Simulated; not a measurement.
# Y2Ge3: the effect of target pressure

Y2Ge3:

```
Y Ge
1.0
     4.39243    0.00000    0.00000
    -2.19621    3.80395    0.00000
     0.00000    0.00000    7.10729
Y Ge
2 3
Cartesian
  0.0000 0.0000 1.9195
  0.0000 0.0000 5.1878
  2.1962 1.2680 0.0000
  2.1962 1.2680 3.5536
  0.0000 2.5360 0.0000
```

The cell comes from a database or a generator and needn't be the stable form of this composition.

Alike in all runs:

| Item | Value |
| --- | --- |
| Program | unnamed code |
| Task | relaxation of cell and atoms |
| Functional | r2SCAN |
| Potentials or basis | built-in PAW |
| Cutoff | 500 eV (not typed: the program's choice for these potentials) |
| k mesh | 7 × 7 × 4 |
| Occupations | fermi-dirac, width 0.05 eV |
| Spin | no spin polarisation |

Each run relaxes the cell or the atoms first.

```csv
target pressure,relaxed volume (Å³/atom)
0 GPa,23.56
2 GPa,22.89
5 GPa,22.06
10 GPa,20.93
20 GPa,19.30
30 GPa,?
```

Task: What does the run with target pressure 30 GPa give?

Result: Relaxed volume 18.11 Å³/atom.

Worked out: In Murnaghan's law V^(-B') rises as a straight line in P. The other rows fit best with B' = 3.8, V0 = 23.55 Å³/atom and B0 = 67 GPa, which gives 18.14 Å³/atom at 30 GPa, against the run's 18.11.

Caveats: the plane-wave basis is chosen anew once the cell has moved, so the energies of steps on either side of that aren't comparable; the PAW data sets come from PBE, with cores solved anew for the run's functional, which leaves a small shift of forces and pressure; the volume moved by over 15 % (some runs).

Run times: 6 timed runs behind this (r2SCAN cell relaxation; inputs of 5 atoms) took 51 to 93 s of wall time each (median 67 s), on 2 threads of Arm Neoverse V2. Launch command: `dft run input.yaml --threads 2 --pin off --max-ram 5632MiB --backend cpu --events-out ev --progress --plain --runs-dir out`. The hosts were shared, so the times are rough. The program was a development build.
